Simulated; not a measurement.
# BaTiO3: field gradients as cell or settings change, part 2 of 3

Aim: follow the field gradients at the nuclei of BaTiO3 through further changes. The cell is a COD entry. Its positions were relaxed in an earlier run. Planned: ions relaxed at fixed cell; functional r2SCAN at the relaxed positions; a check of ecutwfc; z stretched by -3 %, ions relaxed.

DFT, PBE, plane-wave PAW, default files, scalar-relativistic, frozen cores, as far as a step names no other.

**3. Functional r2SCAN at the relaxed positions**

Contents of input.yaml:

```yaml
crystal:
  lattice:
    - [2.8276671207, 1.6325543733, 2.3177320127]
    - [-2.8276671207, 1.6325543733, 2.3177320127]
    - [0.0, -3.2651087466, 2.3177320127]
  atoms:
    - { symbol: Ba, position: [-0.00195427, -0.00195427, -0.00195427] }
    - { symbol: Ti, position: [0.4863645393, 0.4863645393, 0.4863645393] }
    - { symbol: O, position: [0.510099585, 0.510099585, 0.0166905607] }
    - { symbol: O, position: [0.0166905607, 0.510099585, 0.510099585] }
    - { symbol: O, position: [0.510099585, 0.0166905607, 0.510099585] }
kpoints:
  mp_grid: { grid: [8, 8, 8] }
scf:
  occupations: { method: fermi_dirac, width: 0.02 }
hamiltonian:
  xc: r2scan
  pseudopotentials: { kind: paw, frozen_core: stored }
output:
  forces: true
  stress: true
  populations: true
  efg: { quadrupole_moments_barn: { Ba: 0.236, Ti: 0.247, O: -0.02558 } }
```

On the command line:

```sh
dft run input.yaml --threads 1 --pin off --max-ram 3072MiB --backend cpu --events-out ev --progress --plain --runs-dir out
```

Log:

```text
Warning: RAYON_NUM_THREADS=1 ignored (pool sized by the plan → 1); use --threads N
Ba: output.efg is read without spin–orbit coupling, which moves field gradients at and beside such atoms by some per cent and up to a factor of two; PAW files take it under magnetization.noncollinear and magnetization.spin_orbit
Engine: dft, x86_64-unknown-linux-gnu
Pseudopotentials: kind: paw
Pseudopotential: Ba, paw, valence charge 10, recommended cutoff 500 eV (meta_gga), Ba.paw
Pseudopotential: Ti, paw, valence charge 12, recommended cutoff 500 eV (meta_gga), Ti.paw
Pseudopotential: O, paw, valence charge 6, recommended cutoff 500 eV (meta_gga), O.paw
Functional definition: r2SCAN
  parameter k0 = 0.174
  parameter k1 = 0.065
  parameter a1 = 4.9479
  exchange = r2scan_x(k0 = k0, k1 = k1, a1 = a1)
  correlation = r2scan_c
Crystal: 5 atoms, lattice volume = 64.196 Å³
Basis set: ecut = 500 eV, 1647 PW (Γ), exchange–correlation on 120×120×120 points (64 copies of the dense FFT grid, shifted against one another)
Bands: 25, of which v1, the nominal top of the filled ones, is band 20 counted from 1 (19 counted from 0)
Symmetry: 6 space group operations
Space group: R3m (ITA 160), of the structure as read, at distance tolerance 4.0e-5 Å
k-points: 65 of 512 (time reversal used)
Non-local potential: Ba, projectors of the file, l = 0: 3, l = 1: 2, l = 2: 2, l = 3: 2
Non-local potential: Ti, projectors of the file, l = 0: 3, l = 1: 2, l = 2: 3, l = 3: 1
Non-local potential: O, projectors of the file, l = 0: 2, l = 1: 2, l = 2: 1
PAW form: soft (Blöchl's): semilocal exchange-correlation on the pseudo side does not see the compensation charge
PAW frozen core: Ba, as the file was generated: the input asks for it (`frozen_core: stored`)
PAW frozen core: Ti, as the file was generated: the input asks for it (`frozen_core: stored`)
PAW frozen core: O, as the file was generated: the input asks for it (`frozen_core: stored`)
PAW one-centre angular grid: Ba, 302 points (default); XC on 160 Gauss nodes
PAW one-centre angular grid: Ti, 590 points (default); XC on 160 Gauss nodes
PAW one-centre angular grid: O, 302 points (default); XC on 160 Gauss nodes
Initial density: superposition of atomic densities (neutral atoms: chi_scale 0, normalization atom), corrected by the library's trained network
Initial wavefunctions: pseudopotential atomic-orbital guess
Functional: x = r2scan, c = r2scan; τ floored in thin density (d = 2e-4 eV/Å³)
SCF iter   1: F=—  HF=-10183.727841 eV  |F-HF|=—  |Δ(HF+E_count)|=         —  Δρ=2.08e-2  dr2=3.50e-1  dr2_τ=2.48e-1  ethr=1.77e-3  ⟨swp⟩=6.3  Hψ=8349  notcnv=0
preconditioner: auto → Resta (q_TF=auto, 2.521 Å⁻¹)  ε∞=5.0  [insulator: Δε(μ)=3.183 eV  Ē_g=13.147 eV  σ=0.020 eV  W_gap=1.00  n_scr=18 (ndim 8)  ℏωp=26.2 eV  f_vac=0.000  D(μ)=0.00/eV (n_scr^D=0)  ε∞_Penn≈5.0]
SCF iter   2: F=—  HF=-10183.837966 eV  |F-HF|=—  |Δ(HF+E_count)|=   1.10e-1  Δρ=1.08e-2  dr2=4.53e-2  dr2_τ=1.90e-2  ethr=8.74e-4  ⟨swp⟩=3.2  Hψ=3592  notcnv=0  defer=65
SCF iter   3: F=—  HF=-10183.831940 eV  |F-HF|=—  |Δ(HF+E_count)|=   6.03e-3  Δρ=3.58e-3  dr2=5.61e-3  dr2_τ=4.15e-4  ethr=1.13e-4  ⟨swp⟩=2.2  Hψ=2418  notcnv=0  defer=65
SCF iter   4: F=—  HF=-10183.831171 eV  |F-HF|=—  |Δ(HF+E_count)|=   7.69e-4  Δρ=1.46e-3  dr2=9.74e-4  dr2_τ=1.47e-4  ethr=1.40e-5  ⟨swp⟩=2.0  Hψ=2862  notcnv=0  defer=65
SCF iter   5: F=—  HF=-10183.831028 eV  |F-HF|=—  |Δ(HF+E_count)|=   1.43e-4  Δρ=3.34e-4  dr2=5.49e-5  dr2_τ=4.26e-6  ethr=2.44e-6  ⟨swp⟩=2.8  Hψ=2491  notcnv=0  defer=65
SCF iter   6: F=—  HF=-10183.831032 eV  |F-HF|=—  |Δ(HF+E_count)|=   3.54e-6  Δρ=8.12e-5  dr2=5.04e-6  dr2_τ=3.01e-7  ethr=1.37e-7  ⟨swp⟩=2.1  Hψ=2232  notcnv=0  defer=65
SCF iter   7: F=-10183.831031 eV  HF=-10183.831031 eV  |F-HF|=1.34e-8  |Δ(HF+E_count)|=   4.60e-7  Δρ=7.30e-6  dr2=2.16e-8  dr2_τ=4.60e-9  ethr=2.50e-10  ⟨swp⟩=8.5  Hψ=8635  notcnv=0
SCF 1 converged in 7 iterations: F = -10183.831031 eV  dr2 = 2.16e-8
SCF converged after 7 iterations
Free energy (F): -10183.831031 eV
Harris-Foulkes:  -10183.831031 eV  (|F-HF|=1.34e-8)
Internal energy: -10183.831031 eV  (E = F + TS)
E sigma→0 (E₀):  -10183.831031 eV
Fermi energy:    11.291241 eV
--- Per-component energies (eV) ---
  E_band       = -173.761507
  E_kinetic    = 975.043102
  E_local      = -2113.045835  (includes V_loc(G=0)·N_el)
  E_nonlocal   = 199.629793
  E_hartree    = 826.926297
  E_xc         = -475.538782
  E_vxc        = -604.602706  (∫ρ·V_xc dr)
  E_paw        = -6785.391192  (= ΣΔE_a)
  E_vpaw       = -321.445435  (= ΣTr[D̂ρ^β])
  E_aug_tail   = 0.003068  (compensation charges beyond the density's cutoff)
  E_vtau       = 36.805213  (kinetic-family band-sum trace: ∫τ·v_τ [+ j·A + Jᵃ·Aᵃ] dr)
  E_ewald      = -2811.457482
  E_smearing   = -0.000000  (= −TS)
  E_closure    = -0.000000  (closes the sum)
  Σ components = -10183.831031   (vs F -10183.831031, Δ=0.00e0)
--- Forces (eV/Å), atoms counted from 1 ---
  atom   1  Ba     0.00000000    -0.00000000     0.01520885
  atom   2  Ti    -0.00000000    -0.00000000    -0.04999099
  atom   3  O      0.00000000    -0.08447325     0.01162409
  atom   4  O      0.07315598     0.04223662     0.01162409
  atom   5  O     -0.07315598     0.04223662     0.01162409
  max |Σ_I F_I| component: 9.01e-5 eV/Å
--- Stress (GPa, compression-positive) ---
        1.316799       0.000000       0.000000
        0.000000       1.316799      -0.000000
        0.000000      -0.000000       1.444682
  P = ⅓ Tr σ = 1.3594 GPa (13.594 kbar)
--- PAW observables at the nuclei: V_zz in 10²¹ V/m², potentials from the cell's mean, atoms counted from 1 ---
  atom   1  Ba V_zz =    +0.337796   η = 0.0000   by run symmetry: allowed   C_q = +1.9276 MHz
            electrostatic potential = -9627.152971 V   contact ρ = none
  atom   2  Ti V_zz =    +1.068894   η = 0.0000   by run symmetry: allowed   C_q = +6.3839 MHz
            electrostatic potential = -2529.398929 V   contact ρ = none
  atom   3  O  V_zz =    +2.656724   η = 0.0201   by run symmetry: allowed   C_q = -1.6432 MHz
            electrostatic potential = -628.175795 V   contact ρ = none
  atom   4  O  V_zz =    +2.656724   η = 0.0201   by run symmetry: allowed   C_q = -1.6432 MHz
            electrostatic potential = -628.175795 V   contact ρ = none
  atom   5  O  V_zz =    +2.656724   η = 0.0201   by run symmetry: allowed   C_q = -1.6432 MHz
            electrostatic potential = -628.175795 V   contact ρ = none
--- Band table (eV; the first three rows and the last of 65) ---
  k-point 0: bands = ["-48.6223", "-23.8118", "-23.8118", "-23.8088", "-15.3572", "-7.8352", "-7.2125", "-7.2125", "-0.1310", "-0.1302", "-0.1302", "7.6729", "7.6729", "7.6739", "8.5976", "8.5976", "8.8066", "9.4720", "9.5781", "9.5781", "12.6477", "12.6477", "12.7855", "14.7136", "14.7136"]
  k-point 1: bands = ["-48.6222", "-23.8195", "-23.8115", "-23.8093", "-15.3383", "-7.8431", "-7.2080", "-7.1989", "-0.1065", "-0.1063", "-0.0728", "7.4002", "7.6322", "7.6416", "8.4402", "8.4562", "8.7128", "9.1894", "9.5007", "9.5461", "12.6755", "12.8853", "12.9001", "14.7122", "15.1220"]
  k-point 2: bands = ["-48.6219", "-23.8395", "-23.8108", "-23.8086", "-15.2921", "-7.9092", "-7.1972", "-7.1117", "-0.0479", "-0.0454", "0.0654", "6.7774", "7.4954", "7.5122", "8.1705", "8.1963", "8.4809", "8.7373", "9.3093", "9.3284", "12.7303", "13.3323", "13.4209", "14.7071", "15.8355"]
  k-point 64: bands = ["-48.6196", "-23.8627", "-23.8627", "-23.8593", "-15.0736", "-6.9910", "-6.9779", "-6.9779", "-0.8442", "-0.8442", "-0.8348", "5.5281", "6.1640", "6.1640", "7.5848", "7.5848", "7.6265", "9.9055", "9.9055", "9.9230", "14.6150", "14.7545", "14.7545", "17.2797", "17.2797"]
--- Löwdin populations: 5 sites ---
  site symbol       q [e]
     0     Ba      8.2159
     1     Ti     10.7109
     2      O      6.9113
     3      O      6.9113
     4      O      6.9113
  spilling = 0.008484 (of n_electrons = 40.000000)
```

Wall time 55 s (1 thread of Intel Xeon at 2.50GHz (Skylake/Cascade Lake), shared host); peak memory 0.5 GiB.

The run ends with gap on the mesh 2.72 eV, largest force 0.085 eV/Å, pressure 1.4 GPa.

What changed since step 2 (V_zz in 10²¹ V/m²):

```csv
site,atoms,"V_zz, PBE, rigid cores","V_zz, r2SCAN, rigid cores","η, PBE, rigid cores","η, r2SCAN, rigid cores"
Ba,1,0.29,0.34,0.00,0.00
Ti,2,1.11,1.07,0.00,0.00
O,"3, 4, 5",2.29,2.66,0.01,0.02
```

The sizes of the gradients above 0.15 moved by 16 % in the median, 16 % at the site that moves most (small gradients counted from 0.15; O, 2.29 to 2.66). The cutoff follows the datasets, from 420 to 500 eV. With rigid cores the core electrons don't respond to the crystal's field.

**4. Trying other settings (basis.ecutwfc = 500 eV)**

Contents of input.yaml:

```yaml
crystal:
  lattice:
    - [2.8276671207, 1.6325543733, 2.3177320127]
    - [-2.8276671207, 1.6325543733, 2.3177320127]
    - [0.0, -3.2651087466, 2.3177320127]
  atoms:
    - { symbol: Ba, position: [0.0, 0.0, 0.0] }
    - { symbol: Ti, position: [0.486, 0.486, 0.486] }
    - { symbol: O, position: [0.5084, 0.5084, 0.0185] }
    - { symbol: O, position: [0.0185, 0.5084, 0.5084] }
    - { symbol: O, position: [0.5084, 0.0185, 0.5084] }
kpoints:
  mp_grid: { grid: [8, 8, 8] }
scf:
  occupations: { method: fermi_dirac, width: 0.02 }
hamiltonian:
  xc: pbe
  pseudopotentials: { kind: paw, frozen_core: stored }
output:
  forces: true
  stress: true
  populations: true
  efg: { quadrupole_moments_barn: { Ba: 0.236, Ti: 0.247, O: -0.02558 } }
basis:
  ecutwfc: "500 eV"
```

On the command line:

```sh
dft run input.yaml --threads 1 --pin off --max-ram 3072MiB --backend cpu --events-out ev --progress --plain --runs-dir out
```

Log:

```text
Warning: RAYON_NUM_THREADS=1 ignored (pool sized by the plan → 1); use --threads N
Ba: output.efg is read without spin–orbit coupling, which moves field gradients at and beside such atoms by some per cent and up to a factor of two; PAW files take it under magnetization.noncollinear and magnetization.spin_orbit
[... 10 set-up lines as earlier in the session ...]
Crystal: 5 atoms, lattice volume = 64.196 Å³
Basis set: ecut = 500 eV, 1647 PW (Γ), exchange–correlation on 60×60×60 points (8 copies of the dense FFT grid, shifted against one another)
Bands: 25, of which v1, the nominal top of the filled ones, is band 20 counted from 1 (19 counted from 0)
[... 2 set-up lines as earlier in the session ...]
k-points: 65 of 512 (time reversal used)
[... 10 set-up lines as earlier in the session ...]
SCF iter   1: F=—  HF=-10159.607636 eV  |F-HF|=—  |Δ(HF+E_count)|=         —  Δρ=1.71e-3  dr2=8.93e-4  ethr=1.77e-3  ⟨swp⟩=6.4  Hψ=8274  notcnv=0
preconditioner: auto → Resta (q_TF=auto, 2.521 Å⁻¹)  ε∞=5.7  [insulator: Δε(μ)=2.392 eV  Ē_g=12.137 eV  σ=0.020 eV  W_gap=1.00  n_scr=18 (ndim 8)  ℏωp=26.2 eV  f_vac=0.000  D(μ)=0.00/eV (n_scr^D=0)  ε∞_Penn≈5.7]
SCF iter   2: F=—  HF=-10159.607968 eV  |F-HF|=—  |Δ(HF+E_count)|=   3.31e-4  Δρ=8.75e-4  dr2=2.54e-4  ethr=2.23e-6  ⟨swp⟩=2.1  Hψ=2670  notcnv=0  defer=11
SCF iter   3: F=—  HF=-10159.608121 eV  |F-HF|=—  |Δ(HF+E_count)|=   1.53e-4  Δρ=1.30e-4  dr2=1.41e-5  ethr=6.35e-7  ⟨swp⟩=2.4  Hψ=2059  notcnv=0  defer=15
SCF iter   4: F=—  HF=-10159.608401 eV  |F-HF|=—  |Δ(HF+E_count)|=   2.80e-4  Δρ=4.82e-5  dr2=1.99e-6  ethr=3.54e-8  ⟨swp⟩=2.0  Hψ=2800  notcnv=0  defer=15
SCF iter   5: F=—  HF=-10159.608401 eV  |F-HF|=—  |Δ(HF+E_count)|=   1.86e-8  Δρ=1.68e-5  dr2=1.06e-7  ethr=4.97e-9  ⟨swp⟩=2.0  Hψ=2359  notcnv=0  defer=15
SCF iter   6: F=-10159.608401 eV  HF=-10159.608401 eV  |F-HF|=2.76e-9  |Δ(HF+E_count)|=   2.91e-8  Δρ=3.74e-6  dr2=7.00e-9  ethr=2.50e-10  ⟨swp⟩=7.4  Hψ=7037  notcnv=0
SCF 1 converged in 6 iterations: F = -10159.608401 eV  dr2 = 7.00e-9
SCF converged after 6 iterations
Free energy (F): -10159.608401 eV
Harris-Foulkes:  -10159.608401 eV  (|F-HF|=2.76e-9)
Internal energy: -10159.608401 eV  (E = F + TS)
E sigma→0 (E₀):  -10159.608401 eV
Fermi energy:    11.448408 eV
--- Per-component energies (eV) ---
  E_band       = -139.625521
  E_kinetic    = 971.517711
  E_local      = -2119.685148  (includes V_loc(G=0)·N_el)
  E_nonlocal   = 204.403862
  E_hartree    = 830.230323
  E_xc         = -491.748856
  E_vxc        = -546.516319  (∫ρ·V_xc dr)
  E_paw        = -6745.168559  (= ΣΔE_a)
  E_vpaw       = -309.812236  (= ΣTr[D̂ρ^β])
  E_aug_tail   = 0.003086  (compensation charges beyond the density's cutoff)
  E_ewald      = -2809.160821
  E_smearing   = -0.000000  (= −TS)
  E_closure    = 0.000000  (closes the sum)
  Σ components = -10159.608401   (vs F -10159.608401, Δ=0.00e0)
--- Forces (eV/Å), atoms counted from 1 ---
  atom   1  Ba    -0.00000000     0.00000000    -0.09304507
  atom   2  Ti     0.00000000    -0.00000000     0.06247917
  atom   3  O      0.00000000     0.18018445     0.01019534
  atom   4  O     -0.15604431    -0.09009223     0.01019534
  atom   5  O      0.15604431    -0.09009223     0.01019534
  max |Σ_I F_I| component: 2.01e-5 eV/Å
--- Stress (GPa, compression-positive) ---
        5.107312       0.000000       0.000000
        0.000000       5.107312      -0.000000
        0.000000      -0.000000       4.840891
  P = ⅓ Tr σ = 5.0185 GPa (50.185 kbar)
--- PAW observables at the nuclei: V_zz in 10²¹ V/m², potentials from the cell's mean, atoms counted from 1 ---
  atom   1  Ba V_zz =    +0.333438   η = 0.0000   by run symmetry: allowed   C_q = +1.9027 MHz
            electrostatic potential = -9627.887679 V   contact ρ = none
  atom   2  Ti V_zz =    +1.118015   η = 0.0000   by run symmetry: allowed   C_q = +6.6773 MHz
            electrostatic potential = -2530.436722 V   contact ρ = none
  atom   3  O  V_zz =    +2.214985   η = 0.0376   by run symmetry: allowed   C_q = -1.3700 MHz
            electrostatic potential = -628.105861 V   contact ρ = none
  atom   4  O  V_zz =    +2.214985   η = 0.0376   by run symmetry: allowed   C_q = -1.3700 MHz
            electrostatic potential = -628.105861 V   contact ρ = none
  atom   5  O  V_zz =    +2.214985   η = 0.0376   by run symmetry: allowed   C_q = -1.3700 MHz
            electrostatic potential = -628.105861 V   contact ρ = none
--- Band table (eV; the first three rows and the last of 65) ---
  k-point 0: bands = ["-45.9675", "-22.2373", "-22.2373", "-22.2337", "-14.3917", "-6.5380", "-5.8777", "-5.8777", "0.4181", "0.4181", "0.4198", "8.0603", "8.0603", "8.0674", "8.9303", "8.9303", "9.1538", "9.7655", "9.8922", "9.8922", "12.6448", "12.6448", "12.7788", "14.7687", "14.7687"]
  k-point 1: bands = ["-45.9674", "-22.2442", "-22.2370", "-22.2343", "-14.3745", "-6.5463", "-5.8729", "-5.8671", "0.4413", "0.4425", "0.4798", "7.7954", "8.0176", "8.0293", "8.7568", "8.7795", "9.0635", "9.4913", "9.8202", "9.8586", "12.6720", "12.8842", "12.9017", "14.7670", "15.1592"]
  k-point 2: bands = ["-45.9671", "-22.2627", "-22.2362", "-22.2337", "-14.3323", "-6.6120", "-5.8613", "-5.7870", "0.4988", "0.5016", "0.6241", "7.1852", "7.8738", "7.8887", "8.4634", "8.5084", "8.8389", "9.0494", "9.6234", "9.6572", "12.7262", "13.3477", "13.4227", "14.7610", "15.8358"]
  k-point 64: bands = ["-45.9649", "-22.2838", "-22.2838", "-22.2798", "-14.1280", "-5.6600", "-5.6510", "-5.6510", "-0.2973", "-0.2973", "-0.2918", "5.9406", "6.5939", "6.5939", "7.9119", "7.9119", "7.9500", "10.2243", "10.2243", "10.2388", "14.6292", "14.7614", "14.7614", "16.9633", "16.9633"]
--- Löwdin populations: 5 sites ---
  site symbol       q [e]
     0     Ba      8.2262
     1     Ti     10.8134
     2      O      6.8679
     3      O      6.8679
     4      O      6.8679
  spilling = 0.008919 (of n_electrons = 40.000000)
```

Wall time 32 s (1 thread of Intel Xeon at 2.50GHz (Skylake/Cascade Lake), shared host); peak memory 0.43 GiB.

At the end: gap on the mesh 2.41 eV, largest force 0.180 eV/Å, pressure 5.0 GPa.

Against step 1 (V_zz in 10²¹ V/m²):

```csv
site,atoms,"V_zz, PBE, rigid cores","V_zz, ecutwfc 500 eV","η, PBE, rigid cores","η, ecutwfc 500 eV"
Ba,1,0.33,0.33,0.00,0.00
Ti,2,1.11,1.12,0.00,0.00
O,"3, 4, 5",2.21,2.21,0.04,0.04
```

The sizes of the gradients above 0.15 moved by 0.7 % in the median, 0.9 % at the site that moves most (small gradients counted from 0.15; Ba, 0.330 to 0.333). The free energy moved by -3.3 meV/atom.

(Part 2 of 3 ends here.)
